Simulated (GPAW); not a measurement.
Write an ASE script for GPAW 26.7.0 that does the following.

```yaml
Task: equation of state
Functional: LDA
Potentials_or_basis: the program's PAW data sets (release 1.2.1) made for this functional
Cutoff: 800 eV
Basis: pw
k_mesh: 6 × 6 × 3
Occupations: fermi-dirac, width 0.05 eV
Spin: no spin polarisation
Maxiter: 150
Eos_scales: "[0.94, 0.96, 0.98, 1.0, 1.02, 1.04, 1.06]"
```

Ta4O:

```xyz
5
Lattice="3.2575 0.0000 0.0000 0.0000 3.2575 0.0000 0.0000 0.0000 7.4093" Properties=species:S:1:pos:R:3 pbc="T T T"
Ta    0.0000    0.0000    0.0000
Ta    1.6287    1.6287    1.6067
Ta    1.6287    1.6287    5.8027
Ta    0.0000    0.0000    3.7047
O     1.6287    1.6287    3.7047
```

The cell comes from a database or a generator and needn't be the stable form of this composition.

These files were run (other wordings do the same):

run.py

```python
from ase import Atoms
from ase.eos import EquationOfState
from ase.io import Trajectory
from ase.units import GPa
from gpaw import GPAW, PW

atoms = Atoms(['Ta', 'Ta', 'Ta', 'Ta', 'O'],
              cell=[[3.257497, 0.0, 0.0],
                    [0.0, 3.257497, 0.0],
                    [0.0, 0.0, 7.409341]],
              scaled_positions=[[0.0, 0.0, 0.0],
                                [0.5, 0.5, 0.216842],
                                [0.5, 0.5, 0.783158],
                                [0.0, 0.0, 0.5],
                                [0.5, 0.5, 0.5]],
              pbc=True)

traj = Trajectory('eos.traj', 'w')
volumes, energies = [], []
for x in [0.94, 0.96, 0.98, 1.0, 1.02, 1.04, 1.06]:
    a = atoms.copy()
    a.set_cell(atoms.cell * x**(1 / 3), scale_atoms=True)
    calc = GPAW(mode=PW(800),
                xc='LDA',
                kpts={'size': (6, 6, 3), 'gamma': True},
                occupations={'name': 'fermi-dirac', 'width': 0.05},
                nbands=52,
                convergence={'density': 1e-05, 'energy': 1e-05},
                maxiter=150,
                txt=f'eos-{x:.2f}.txt')
    a.calc = calc
    energies.append(a.get_potential_energy(force_consistent=True))
    volumes.append(a.get_volume())
    p = -a.get_stress()[:3].mean() / GPa
    calc.write(f'eos-{x:.2f}.gpw')
    traj.write(a)
    print(f'{x:.2f} {volumes[-1]:10.4f} A^3 {energies[-1]:14.6f} eV {p:9.3f} GPa', flush=True)

v0, e0, B = EquationOfState(volumes, energies, eos='birchmurnaghan').fit()
print(f'V0 = {v0:.4f} A^3, E0 = {e0:.6f} eV, B0 = {B / GPa:.2f} GPa')
```

Potentials or basis: the program's PAW data sets (release 1.2.1) made for this functional, pw.

Command:

```sh
$ OMP_NUM_THREADS=1 python run.py
```

Results of the run:

```yaml
Equilibrium_volume: "14.77 Å³/atom (rough: see the caveat)"
Bulk_modulus_at_fixed_shape_and_positions: 248 GPa (rough)
```

Caveat: the minimum lies near or beyond the end of the volumes run; the cell was scaled at fixed shape and fractional positions, which overstates the stiffness of a crystal with free parameters, most of all of layers and chains.

Wall time 9.2 min on 1 thread of Arm Neoverse V2 (shared host), peak memory 0.54 GiB.
